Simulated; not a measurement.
**TlRh4: a trial structure relaxed**

Aim: relax a trial structure of TlRh4 and see where it ends.

Method: DFT PBE, scalar-relativistic, plane waves, PAW.

1 further run of the same task is left out (it didn't finish).

## (1) The system as given

The structure is trigonal, space group P-3m1 (No. 164). Conventional cell: a = 3.030 Å, b = 3.030 Å, c = 9.744 Å, α = 90.00°, β = 90.00°, γ = 120.00°. Around Tl (site symmetry -3m) lie 6 Rh at 2.18 Å. Rh (site symmetry 3m) is surrounded by 3 Tl at 2.18 Å. Around Rh (site symmetry 3m) lie 12 Rh at 2.94 to 3.03 Å.

Structure file:

```xyz
5
Lattice="3.0304 0.0000 0.0000 -1.5152 2.6244 0.0000 0.0000 0.0000 9.7441" Properties=species:S:1:pos:R:3 pbc="T T T"
Tl    0.0000    0.0000    0.0000
Rh    0.0000    1.7496    8.4370
Rh    0.0000    1.7496    3.6715
Rh    1.5152    0.8748    1.3071
Rh    1.5152    0.8748    6.0726
```

The cell is invented: species swapped into a database cell of Co4H (P-3m1, No. 164), with Rh on the Co sites and Tl on the H sites. Lengths come from tabulated atomic sizes and are only a guess.

## (2) A first look at the guess

input.yaml

```yaml
crystal:
  lattice:
    - [3.03037588, 0.0, 0.0]
    - [-1.51518794, 2.6243825, 0.0]
    - [0.0, 0.0, 9.74411723]
  atoms:
    - { symbol: Tl, position: [0.0, 0.0, 0.0] }
    - { symbol: Rh, position: [0.33333333, 0.66666667, 0.86585528] }
    - { symbol: Rh, position: [0.33333333, 0.66666667, 0.37679535] }
    - { symbol: Rh, position: [0.66666667, 0.33333333, 0.13414472] }
    - { symbol: Rh, position: [0.66666667, 0.33333333, 0.62320465] }
basis:
  ecutwfc: 420
kpoints:
  mp_grid: { grid: [6, 6, 2] }
hamiltonian:
  xc: pbe
scf:
  occupations: { method: gaussian, width: 0.1 }
  lower_state_search: "off"
output:
  forces: true
  stress: true
  eigenvalues: true
```

Started as:

```sh
> dft run input.yaml --threads 1 --pin off --max-ram 2560MiB --backend cpu --events-out ev --progress --plain --runs-dir out
```

The log of the run, shortened:

```text
Warning: RAYON_NUM_THREADS=1 ignored (pool sized by the plan → 1); use --threads N
[...]
Pseudopotentials: kind: paw
Pseudopotential: Tl, paw, valence charge 13, recommended cutoff 420 eV (normal), Tl.paw
Pseudopotential: Rh, paw, valence charge 17, recommended cutoff 420 eV (normal), Rh.paw
Functional definition: PBE
[...]
Crystal: 5 atoms, lattice volume = 77.494 Å³
Basis set: ecut = 420 eV, 1461 PW (Γ), exchange–correlation on 48×48×144 points (8 copies of the dense FFT grid, shifted against one another)
Bands: 49, of which v1, the nominal top of the filled ones, is band 41 counted from 1 (40 counted from 0)
Symmetry: 12 space group operations
Space group: P-3m1 (ITA 164), of the structure as read, at distance tolerance 4.3e-5 Å
[...]
SCF converged after 8 iterations
Free energy (F): -37041.046214 eV
[...]
E sigma→0 (E₀):  -37041.024676 eV
Entropy (-TS):   -0.043077 eV (-8.615 meV/atom)
Fermi energy:    19.327230 eV
[...]
--- Forces (eV/Å), atoms counted from 1 ---
  atom   1  Tl    -0.00000000     0.00000000     0.00000000
  atom   2  Rh     0.00000000     0.00000000   -19.48247669
  atom   3  Rh    -0.00000000    -0.00000000     0.75770986
  atom   4  Rh    -0.00000000     0.00000000    19.48247669
  atom   5  Rh     0.00000000     0.00000000    -0.75770986
[...]
--- Stress (GPa, compression-positive) ---
       76.609502       0.000000       0.000000
        0.000000      76.609502      -0.000000
        0.000000      -0.000000      82.860273
  P = ⅓ Tr σ = 78.6931 GPa (786.931 kbar)
--- Band table (eV; the first three rows and the last of 14) ---
[...]
```

It took 2.7 s on 1 thread of Intel Xeon Platinum 8488C (Sapphire Rapids), shared host; peak memory 0.41 GiB.

The probe gives pressure 78.7 GPa, largest force 19.48 eV/Å, gap on this mesh none (metal). A guess like this is first relaxed loosely on the coarse mesh.

## (3) Coarse relaxation

input.yaml, as its differences from that of step 2:

```diff
@@ -24 +24,6 @@
   eigenvalues: true
+relax:
+  adjacent_minimum: "off"
+  f_tol: 0.04
+  max_steps: 70
+  cell: { stress_tol: 0.4 }
```

Started as:

```sh
> dft run input.yaml --threads 1 --pin off --max-ram 2560MiB --backend cpu --events-out ev --progress --plain --runs-dir out
```

The log of the run:

```text
Warning: RAYON_NUM_THREADS=1 ignored (pool sized by the plan → 1); use --threads N
Engine: dft, x86_64-unknown-linux-gnu
[... 4 set-up lines as earlier in the session ...]
  parameter kappa = 0.804
  parameter beta = 0.06672455060314922
  exchange = pbe_x(kappa = kappa, mu = beta*pi^2/3)
  correlation = pbe_c(beta = beta)
Crystal: 5 atoms, lattice volume = 77.494 Å³
Basis set: ecut = 420 eV, 1461 PW (Γ), exchange–correlation on 48×48×144 points (8 copies of the dense FFT grid, shifted against one another)
Bands: 49, of which v1, the nominal top of the filled ones, is band 41 counted from 1 (40 counted from 0)
[... 2 set-up lines as earlier in the session ...]
k-points: 14 of 72
Non-local potential: Tl, projectors of the file, l = 0: 2, l = 1: 2, l = 2: 2, l = 3: 1
Non-local potential: Rh, projectors of the file, l = 0: 3, l = 1: 2, l = 2: 2, l = 3: 1
PAW form: soft (Blöchl's): semilocal exchange-correlation on the pseudo side does not see the compensation charge
PAW one-centre angular grid: Tl, 590 points (default); XC on 64 Gauss nodes
PAW one-centre angular grid: Rh, 590 points (default); XC on 64 Gauss nodes
Initial density: superposition of atomic densities (neutral atoms: chi_scale 0, normalization atom), corrected by the library's trained network
Initial wavefunctions: pseudopotential atomic-orbital guess
Functional: x = pbe(κ = 0.804, μ = 0.2195149727645171), c = pbe(β = 0.06672455060314922)
SCF iter   1: F=—  HF=-37041.073981 eV  |F-HF|=—  |Δ(HF+E_count)|=         —  Δρ=1.53e-2  dr2=4.15e-1  ethr=1.77e-3  ⟨swp⟩=6.5  Hψ=2618  notcnv=0  defer=1
preconditioner: auto → Kerker (q_TF=auto, 2.748 Å⁻¹)  [metal: Δε(μ)=0.009 eV  Ē_g=9.184 eV  σ=0.100 eV  W_gap=0.05  n_scr=38 (ndim 8)  ℏωp=29.5 eV  f_vac=0.000  D(μ)=9.43/eV (n_scr^D=134)]
SCF iter   2: F=—  HF=-37041.057483 eV  |F-HF|=—  |Δ(HF+E_count)|=   1.65e-2  Δρ=7.13e-3  dr2=1.46e-1  ethr=5.12e-4  ⟨swp⟩=1.0  Hψ=798  notcnv=0  defer=3
SCF iter   3: F=—  HF=-37041.047182 eV  |F-HF|=—  |Δ(HF+E_count)|=   1.03e-2  Δρ=1.64e-3  dr2=1.73e-2  ethr=1.80e-4  ⟨swp⟩=1.1  Hψ=657  notcnv=0  defer=3
SCF iter   4: F=—  HF=-37041.046193 eV  |F-HF|=—  |Δ(HF+E_count)|=   9.89e-4  Δρ=6.18e-4  dr2=4.50e-4  ethr=2.14e-5  ⟨swp⟩=1.8  Hψ=679  notcnv=0  defer=3
SCF iter   5: F=—  HF=-37041.046225 eV  |F-HF|=—  |Δ(HF+E_count)|=   3.17e-5  Δρ=2.50e-4  dr2=6.20e-5  ethr=5.56e-7  ⟨swp⟩=2.1  Hψ=903  notcnv=0  defer=3
SCF iter   6: F=—  HF=-37041.046214 eV  |F-HF|=—  |Δ(HF+E_count)|=   1.05e-5  Δρ=9.38e-5  dr2=2.84e-6  ethr=7.65e-8  ⟨swp⟩=1.1  Hψ=658  notcnv=0  defer=5
SCF iter   7: F=—  HF=-37041.046214 eV  |F-HF|=—  |Δ(HF+E_count)|=   1.78e-7  Δρ=2.36e-5  dr2=6.47e-7  ethr=3.50e-9  ⟨swp⟩=2.1  Hψ=952  notcnv=0  defer=5
SCF iter   8: F=-37041.046214 eV  HF=-37041.046214 eV  |F-HF|=2.32e-8  |Δ(HF+E_count)|=   2.04e-8  Δρ=8.39e-6  dr2=4.76e-8  ethr=1.23e-10  ⟨swp⟩=8.6  Hψ=3067  notcnv=0
SCF 1 converged in 8 iterations: F = -37041.046214 eV  dr2 = 4.76e-8
relax step   1: F+E_penalty+E_count = -37041.04621390 eV  Δ(F+E_penalty+E_count) = +0.000e0 eV  max|allowed force component| = 1.948e1 eV/Å  Δτ_max = 0.0000 Å  P = +78.693 GPa  Ω = 77.494 Å³  (8 SCF iters, dr2 threshold 1.00e-7 eV, accepted)
Crystal: 5 atoms, lattice volume = 82.235 Å³
Basis set: ecut = 420 eV, 1593 PW (Γ), exchange–correlation on 48×48×144 points (8 copies of the dense FFT grid, shifted against one another)
Initial density: handed on by an earlier stage of this run
Initial wavefunctions: those handed on with the density
SCF iter   1: F=—  HF=-37048.371352 eV  |F-HF|=—  |Δ(HF+E_count)|=         —  Δρ=5.05e-2  dr2=5.58e0  ethr=3.10e-3  ⟨swp⟩=6.7  Hψ=2384  notcnv=0  defer=1
preconditioner: auto → Kerker (q_TF=auto, 2.721 Å⁻¹)  [metal: Δε(μ)=0.042 eV  Ē_g=8.499 eV  σ=0.100 eV  W_gap=0.23  n_scr=38 (ndim 8)  ℏωp=28.7 eV  f_vac=0.000  D(μ)=10.71/eV (n_scr^D=164)]
SCF iter   2: F=—  HF=-37048.270701 eV  |F-HF|=—  |Δ(HF+E_count)|=   1.01e-1  Δρ=2.49e-2  dr2=1.76e0  ethr=3.10e-3  ⟨swp⟩=1.0  Hψ=798  notcnv=0  defer=2
SCF iter   3: F=—  HF=-37048.225099 eV  |F-HF|=—  |Δ(HF+E_count)|=   4.56e-2  Δρ=3.64e-3  dr2=9.47e-2  ethr=2.17e-3  ⟨swp⟩=1.1  Hψ=657  notcnv=0  defer=2
SCF iter   4: F=—  HF=-37048.220128 eV  |F-HF|=—  |Δ(HF+E_count)|=   4.97e-3  Δρ=1.48e-3  dr2=3.79e-3  ethr=1.17e-4  ⟨swp⟩=1.0  Hψ=697  notcnv=0  defer=12
SCF iter   5: F=—  HF=-37048.219900 eV  |F-HF|=—  |Δ(HF+E_count)|=   2.27e-4  Δρ=7.85e-4  dr2=7.25e-4  ethr=4.69e-6  ⟨swp⟩=2.1  Hψ=817  notcnv=0  defer=17
SCF iter   6: F=—  HF=-37048.219868 eV  |F-HF|=—  |Δ(HF+E_count)|=   3.21e-5  Δρ=1.65e-4  dr2=3.59e-5  ethr=8.95e-7  ⟨swp⟩=1.0  Hψ=656  notcnv=0  defer=17
SCF iter   7: F=—  HF=-37048.219868 eV  |F-HF|=—  |Δ(HF+E_count)|=   7.01e-8  Δρ=6.70e-5  dr2=3.04e-6  ethr=4.44e-8  ⟨swp⟩=2.1  Hψ=811  notcnv=0  defer=21
SCF iter   8: F=-37048.219868 eV  HF=-37048.219868 eV  |F-HF|=1.76e-7  |Δ(HF+E_count)|=   2.90e-7  Δρ=2.57e-5  dr2=3.19e-7  ethr=6.17e-10  ⟨swp⟩=9.4  Hψ=2689  notcnv=0
SCF 2 converged in 8 iterations: F = -37048.219868 eV  dr2 = 3.19e-7
relax step   2: F+E_penalty+E_count = -37048.21986780 eV  Δ(F+E_penalty+E_count) = -7.174e0 eV  max|allowed force component| = 9.991e0 eV/Å  Δτ_max = 0.1950 Å  P = +27.722 GPa  Ω = 82.235 Å³  energy of the carried Pulay correction = -4.212e-3 eV  (8 SCF iters, dr2 threshold 5.00e-7 eV, accepted)
Crystal: 5 atoms, lattice volume = 81.990 Å³
Basis set: ecut = 420 eV, 1581 PW (Γ), exchange–correlation on 48×48×144 points (8 copies of the dense FFT grid, shifted against one another)
iter 1 solved again at ethr=2.38e-4 eV; its pass at ethr=3.10e-3 eV (dr2=1.93e-1 eV) is discarded
SCF iter   1: F=—  HF=-37051.528059 eV  |F-HF|=—  |Δ(HF+E_count)|=         —  Δρ=3.04e-2  dr2=1.98e-1  ethr=2.38e-4  ⟨swp⟩=1.1  Hψ=3266  notcnv=0
preconditioner: auto → Kerker (q_TF=auto, 2.723 Å⁻¹)  [metal: Δε(μ)=0.044 eV  Ē_g=8.381 eV  σ=0.100 eV  W_gap=0.24  n_scr=38 (ndim 8)  ℏωp=28.7 eV  f_vac=0.000  D(μ)=10.03/eV (n_scr^D=134)]
SCF iter   2: F=—  HF=-37051.513313 eV  |F-HF|=—  |Δ(HF+E_count)|=   1.47e-2  Δρ=1.55e-2  dr2=5.92e-2  ethr=2.38e-4  ⟨swp⟩=1.0  Hψ=686  notcnv=0
SCF iter   3: F=—  HF=-37051.508960 eV  |F-HF|=—  |Δ(HF+E_count)|=   4.35e-3  Δρ=2.06e-3  dr2=3.43e-3  ethr=7.31e-5  ⟨swp⟩=2.0  Hψ=950  notcnv=0
SCF iter   4: F=—  HF=-37051.508636 eV  |F-HF|=—  |Δ(HF+E_count)|=   3.24e-4  Δρ=4.71e-4  dr2=6.76e-4  ethr=4.23e-6  ⟨swp⟩=1.3  Hψ=690  notcnv=0
SCF iter   5: F=—  HF=-37051.508553 eV  |F-HF|=—  |Δ(HF+E_count)|=   8.29e-5  Δρ=2.36e-4  dr2=1.06e-4  ethr=8.35e-7  ⟨swp⟩=1.6  Hψ=763  notcnv=0
SCF iter   6: F=—  HF=-37051.508499 eV  |F-HF|=—  |Δ(HF+E_count)|=   5.46e-5  Δρ=1.26e-4  dr2=8.10e-6  ethr=1.31e-7  ⟨swp⟩=2.5  Hψ=1024  notcnv=0
SCF iter   7: F=—  HF=-37051.508499 eV  |F-HF|=—  |Δ(HF+E_count)|=   3.16e-7  Δρ=3.10e-5  dr2=1.03e-6  ethr=9.99e-9  ⟨swp⟩=1.0  Hψ=686  notcnv=0
SCF iter   8: F=-37051.508498 eV  HF=-37051.508498 eV  |F-HF|=8.62e-8  |Δ(HF+E_count)|=   5.59e-8  Δρ=1.43e-5  dr2=1.30e-7  ethr=6.17e-10  ⟨swp⟩=5.4  Hψ=2334  notcnv=0
SCF 3 converged in 8 iterations: F = -37051.508498 eV  dr2 = 1.30e-7
relax step   3: F+E_penalty+E_count = -37051.50849836 eV  Δ(F+E_penalty+E_count) = -3.289e0 eV  max|allowed force component| = 5.205e0 eV/Å  Δτ_max = 0.1946 Å  P = +9.685 GPa  Ω = 81.990 Å³  energy of the carried Pulay correction = -4.001e-3 eV  (8 SCF iters, dr2 threshold 5.00e-7 eV, accepted)
[... 13 lines left out ...]
relax step   4: F+E_penalty+E_count = -37053.39938893 eV  Δ(F+E_penalty+E_count) = -1.891e0 eV  max|allowed force component| = 2.166e0 eV/Å  Δτ_max = 0.1947 Å  P = +4.207 GPa  Ω = 79.473 Å³  energy of the carried Pulay correction = -1.789e-3 eV  (8 SCF iters, dr2 threshold 5.00e-7 eV, accepted)
[... 13 lines left out ...]
relax step   5: F+E_penalty+E_count = -37054.01210351 eV  Δ(F+E_penalty+E_count) = -6.127e-1 eV  max|allowed force component| = 6.923e-1 eV/Å  Δτ_max = 0.1102 Å  P = +3.225 GPa  Ω = 77.976 Å³  energy of the carried Pulay correction = -4.399e-4 eV  (7 SCF iters, dr2 threshold 5.00e-7 eV, accepted)
[... 13 lines left out ...]
relax step   6: F+E_penalty+E_count = -37054.09603908 eV  Δ(F+E_penalty+E_count) = -8.394e-2 eV  max|allowed force component| = 6.304e-2 eV/Å  Δτ_max = 0.0887 Å  P = -3.028 GPa  Ω = 80.873 Å³  energy of the carried Pulay correction = -3.028e-3 eV  (8 SCF iters, dr2 threshold 5.00e-7 eV, accepted)
[... 11 lines left out ...]
relax step   7: F+E_penalty+E_count = -37054.11025990 eV  Δ(F+E_penalty+E_count) = -1.422e-2 eV  max|allowed force component| = 6.002e-3 eV/Å  Δτ_max = 0.0025 Å  P = -0.012 GPa  Ω = 79.529 Å³  energy of the carried Pulay correction = -1.839e-3 eV  (7 SCF iters, dr2 threshold 5.00e-7 eV, accepted)
[... 12 lines left out ...]
relax step   8: F+E_penalty+E_count = -37054.11849750 eV  Δ(F+E_penalty+E_count) = -8.238e-3 eV  max|allowed force component| = 4.103e-3 eV/Å  Δτ_max = 0.0000 Å  P = +0.148 GPa  Ω = 79.529 Å³  stress off target by 6.49e-1 GPa  SCF on the basis re-selected at this cell (its energy is not comparable with the rows above)  (6 SCF iters)
[... 12 lines left out ...]
relax step   9: F+E_penalty+E_count = -37054.11907741 eV  Δ(F+E_penalty+E_count) = -5.799e-4 eV  max|allowed force component| = 9.012e-3 eV/Å  Δτ_max = 0.0006 Å  P = +0.033 GPa  Ω = 79.536 Å³  energy of the carried Pulay correction = -1.215e-5 eV  (6 SCF iters, dr2 threshold 5.00e-7 eV, accepted)
iter 1 solved again at ethr=1.96e-7 eV; its pass at ethr=3.10e-3 eV (dr2=1.59e-4 eV) is discarded
SCF iter   1: F=—  HF=-37054.119061 eV  |F-HF|=—  |Δ(HF+E_count)|=         —  Δρ=9.36e-6  dr2=6.87e-8  ethr=1.96e-7  ⟨swp⟩=3.0  Hψ=3958  notcnv=0
eigensolver tolerance schedule: the retry pair's looser diagonalisation over-reported the residual by 2312.56 of it (diagonalisation noise at 0.17 of the residual, at the tolerance the schedule requests for it); recorded, not acted on — ethr = c·dr2/N_el stays at c = 1.0e-1
SCF iter   2: F=—  HF=-37054.119062 eV  |F-HF|=—  |Δ(HF+E_count)|=   1.19e-6  Δρ=3.92e-6  dr2=3.00e-8  ethr=8.48e-11  ⟨swp⟩=2.1  Hψ=1265  notcnv=0
SCF iter   3: F=—  HF=-37054.119062 eV  |F-HF|=—  |Δ(HF+E_count)|=   1.57e-9  Δρ=1.14e-6  dr2=5.45e-9  ethr=3.71e-11  ⟨swp⟩=1.0  Hψ=686  notcnv=0
iter 4 did not close the SCF: its close was put off for the readings that it lacked (scf_convergence_deferred on its scf_iter line)
SCF iter   4: F=-37054.119062 eV  HF=-37054.119062 eV  |F-HF|=1.47e-9  |Δ(HF+E_count)|=  2.47e-10  Δρ=3.85e-7  dr2=1.51e-9  ethr=6.73e-12  ⟨swp⟩=1.0  Hψ=686  notcnv=0
iter 5 did not close the SCF: its close was put off for the readings that it lacked (scf_convergence_deferred on its scf_iter line)
SCF iter   5: F=-37054.119062 eV  HF=-37054.119062 eV  |F-HF|=4.37e-11  |Δ(HF+E_count)|=  1.31e-10  Δρ=3.03e-7  dr2=8.28e-11  ethr=1.87e-12  ⟨swp⟩=1.0  Hψ=686  notcnv=0
SCF iter   6: F=-37054.119062 eV  HF=-37054.119062 eV  |F-HF|=2.18e-11  |Δ(HF+E_count)|=  1.46e-11  Δρ=1.06e-7  dr2=1.03e-11  ethr=1.00e-12  ⟨swp⟩=2.1  Hψ=1852  notcnv=0
SCF 10 converged in 6 iterations: F = -37054.119062 eV  dr2 = 1.03e-11
relax step  10: F+E_penalty+E_count = -37054.11906175 eV  Δ(F+E_penalty+E_count) = +1.566e-5 eV  max|allowed force component| = 9.047e-3 eV/Å  Δτ_max = 0.0000 Å  P = +0.033 GPa  Ω = 79.536 Å³  stress off target by 4.76e-2 GPa  SCF on the basis re-selected at this cell (its energy is not comparable with the rows above)  (6 SCF iters)
basis re-selected at this cell: Δ(F+E_penalty+E_count) = +1.566e-5 eV, ΔP = +0.000 GPa vs the last step (what re-selecting the basis moved, of the pressure what is left beyond the Pulay correction that the steps carried, after the strain that the cell walked since its last selection, with what the two solves' SCF thresholds leave and, on support functions, any second-order correction that the steps lacked; it is no measure of the basis error at this ecutwfc). This SCF's stress stands 4.76e-2 GPa from its target on what of the cell is left free (relax.cell.stress_tol is 4.00e-1 GPa) and its largest allowed force component is 9.05e-3 eV/Å (relax.f_tol is 4.00e-2 eV/Å): within both
SCF converged after 6 iterations
Free energy (F): -37054.119062 eV
Harris-Foulkes:  -37054.119062 eV  (|F-HF|=2.18e-11)
Internal energy: -37054.064968 eV  (E = F + TS)
E sigma→0 (E₀):  -37054.092015 eV
Entropy (-TS):   -0.054094 eV (-10.819 meV/atom)
Fermi energy:    19.238666 eV
--- Per-component energies (eV) ---
  E_band       = -415.774051
  E_kinetic    = 2628.358825
  E_local      = -8338.927154  (includes V_loc(G=0)·N_el)
  E_nonlocal   = 1739.775289
  E_hartree    = 3086.873488
  E_xc         = -1115.728021
  E_vxc        = -1253.307209  (∫ρ·V_xc dr)
  E_paw        = -24517.181420  (= ΣΔE_a)
  E_vpaw       = -1365.424524  (= ΣTr[D̂ρ^β])
  E_aug_tail   = 0.003491  (compensation charges beyond the density's cutoff)
  E_ewald      = -10537.239466
  E_smearing   = -0.054094  (= −TS)
  E_closure    = 0.000000  (closes the sum)
  Σ components = -37054.119062   (vs F -37054.119062, Δ=0.00e0)
--- Forces (eV/Å), atoms counted from 1 ---
  atom   1  Tl    -0.00000000     0.00000000     0.00000000
  atom   2  Rh     0.00000000    -0.00000000     0.00200269
  atom   3  Rh    -0.00000000    -0.00000000    -0.00904709
  atom   4  Rh     0.00000000     0.00000000    -0.00200269
  atom   5  Rh     0.00000000     0.00000000     0.00904709
  max |Σ_I F_I| component: 6.94e-18 eV/Å
--- Stress (GPa, compression-positive) ---
        0.026196      -0.000000       0.000000
       -0.000000       0.026196       0.000000
        0.000000       0.000000       0.047577
  P = ⅓ Tr σ = 0.0333 GPa (0.333 kbar)
--- Band table (eV; the first three rows and the last of 14) ---
  k-point 0: bands = ["-59.4655", "-59.4016", "-58.9860", "-58.9857", "-27.6744", "-27.3513", "-27.1331", "-27.1331", "-27.0577", "-27.0577", "-26.9056", "-26.8706", "-26.7222", "-26.7222", "-26.7214", "-26.7214", "5.7108", "6.5857", "6.5857", "7.6627", "7.6627", "8.2541", "12.6323", "12.9822", "13.9265", "14.6217", "16.1410", "16.3035", "16.3035", "16.3333", "16.3333", "16.9298", "16.9298", "17.0496", "17.0496", "17.1951", "17.7177", "17.7177", "17.7732", "18.4985", "18.4985", "19.0154", "19.1794", "19.1794", "19.3450", "19.3450", "25.4516", "28.9914", "31.4383"]
  k-point 1: bands = ["-59.4655", "-59.4016", "-58.9860", "-58.9857", "-27.6743", "-27.3515", "-27.1331", "-27.1331", "-27.0577", "-27.0577", "-26.9046", "-26.8715", "-26.7221", "-26.7221", "-26.7215", "-26.7215", "5.7108", "6.5857", "6.5857", "7.6627", "7.6627", "8.2598", "12.2009", "13.8712", "13.9102", "14.3885", "15.8779", "16.3128", "16.3128", "16.3224", "16.3224", "16.9723", "16.9723", "17.0095", "17.0095", "17.1799", "17.2169", "17.7001", "17.7001", "18.5457", "18.5457", "19.1121", "19.1121", "19.3816", "19.3816", "20.0267", "24.4213", "30.9061", "31.5446"]
  k-point 2: bands = ["-59.4544", "-59.3980", "-58.9794", "-58.9792", "-27.6455", "-27.3787", "-27.1745", "-27.1556", "-27.1362", "-27.0690", "-26.8856", "-26.8785", "-26.7840", "-26.7790", "-26.7372", "-26.7361", "6.0748", "6.5797", "6.9323", "7.3083", "7.5997", "8.7174", "13.3056", "13.7657", "14.4048", "15.1464", "15.8814", "15.9310", "16.1392", "16.2908", "16.4869", "16.6762", "16.7433", "17.1730", "17.2680", "17.3615", "17.4405", "17.5697", "17.9153", "17.9496", "18.4775", "18.6427", "19.1534", "19.5326", "20.5249", "21.1665", "26.3387", "28.6986", "29.2970"]
  k-point 13: bands = ["-59.4006", "-59.4006", "-58.9564", "-58.9564", "-27.5089", "-27.5089", "-27.3492", "-27.2432", "-27.2432", "-27.2136", "-26.8969", "-26.8927", "-26.8854", "-26.8854", "-26.8676", "-26.8676", "6.8186", "6.8186", "6.8966", "6.8966", "7.4386", "14.4781", "14.6476", "15.0150", "15.0150", "15.5159", "15.5159", "15.6753", "15.7221", "16.3267", "16.4534", "16.4534", "16.6821", "16.6821", "17.9852", "18.1618", "18.4105", "18.4105", "18.4837", "19.3370", "19.3370", "20.2179", "20.6977", "20.6977", "23.8638", "24.6706", "24.6706", "25.8291", "25.8291"]
--- Relaxed structure (8 steps of the walk, 8 accepted, 2 SCFs on fresh bases) ---
  F+E_penalty+E_count = -37054.11906175 eV   max|allowed force component| = 9.047e-3 eV/Å   (the final SCF, on the basis selected at the relaxed cell)
  cell:  # Å, volume = 79.5364 Å³
    - [2.8979362691864248, -6.183005732465714e-33, 2.9660175100389033e-34]
    - [-1.4489681345932124, 2.509686427663743, 9.769679068095228e-36]
    - [9.537174080545697e-34, 5.869030203412737e-34, 10.935982754884108]
  atoms:
    - { symbol: Tl, position: [-8.713140736817346e-35, -2.4523162700206824e-34, 9.251880751661449e-19] }
    - { symbol: Rh, position: [0.33333333333333337, 0.6666666666666667, 0.7855161056512495] }
    - { symbol: Rh, position: [0.33333333333333337, 0.6666666666666667, 0.40541099889693066] }
    - { symbol: Rh, position: [0.6666666666666666, 0.33333333333333337, 0.21448389434875012] }
    - { symbol: Rh, position: [0.6666666666666666, 0.33333333333333337, 0.5945890011030691] }
```

Run time: 31 s. Hardware: 1 thread of Intel Xeon Platinum 8488C (Sapphire Rapids), shared host; peak memory 0.43 GiB.

Relaxation path:

| step | energy from step 1 (eV/cell) | largest force component (eV/Å) | pressure (GPa) | volume (Å³) |
| --- | --- | --- | --- | --- |
| 1 | 0.0000 | 19.4825 | 78.69 | 77.49 |
| 2 | -7.1737 | 9.9909 | 27.72 | 82.24 |
| 3 | -10.4623 | 5.2046 | 9.68 | 81.99 |
| 4 | -12.3532 | 2.1657 | 4.21 | 79.47 |
| 5 | -12.9659 | 0.6923 | 3.22 | 77.98 |
| 6 | -13.0498 | 0.0630 | -3.03 | 80.87 |
| 7 | -13.0640 | 0.0060 | -0.01 | 79.53 |
| 8 | -13.0723 | 0.0041 | 0.15 | 79.53 |
| 9 | -13.0729 | 0.0090 | 0.03 | 79.54 |
| 10 | -13.0728 | 0.0090 | 0.03 | 79.54 |

Step 1 is the start. Steps 8, 10 each repeat the geometry before them on a plane-wave basis chosen anew, so the energy can jump there without any move.

|  | before | after | change |
| --- | --- | --- | --- |
| a (Å) | 3.030 | 2.898 | -4.4 % |
| b (Å) | 3.030 | 2.898 | -4.4 % |
| c (Å) | 9.744 | 10.936 | +12.2 % |
| volume (Å³/atom) | 15.50 | 15.91 | +2.6 % |
| shortest distance (Å) | 2.184 | 2.661 | +21.8 % |
| space group (0.01 Å) | P-3m1 | P-3m1 | same |

Forces and stress were held to the start's 12 operations: a distortion of lower symmetry was not tested.

(Part 1 of 2 ends here.)
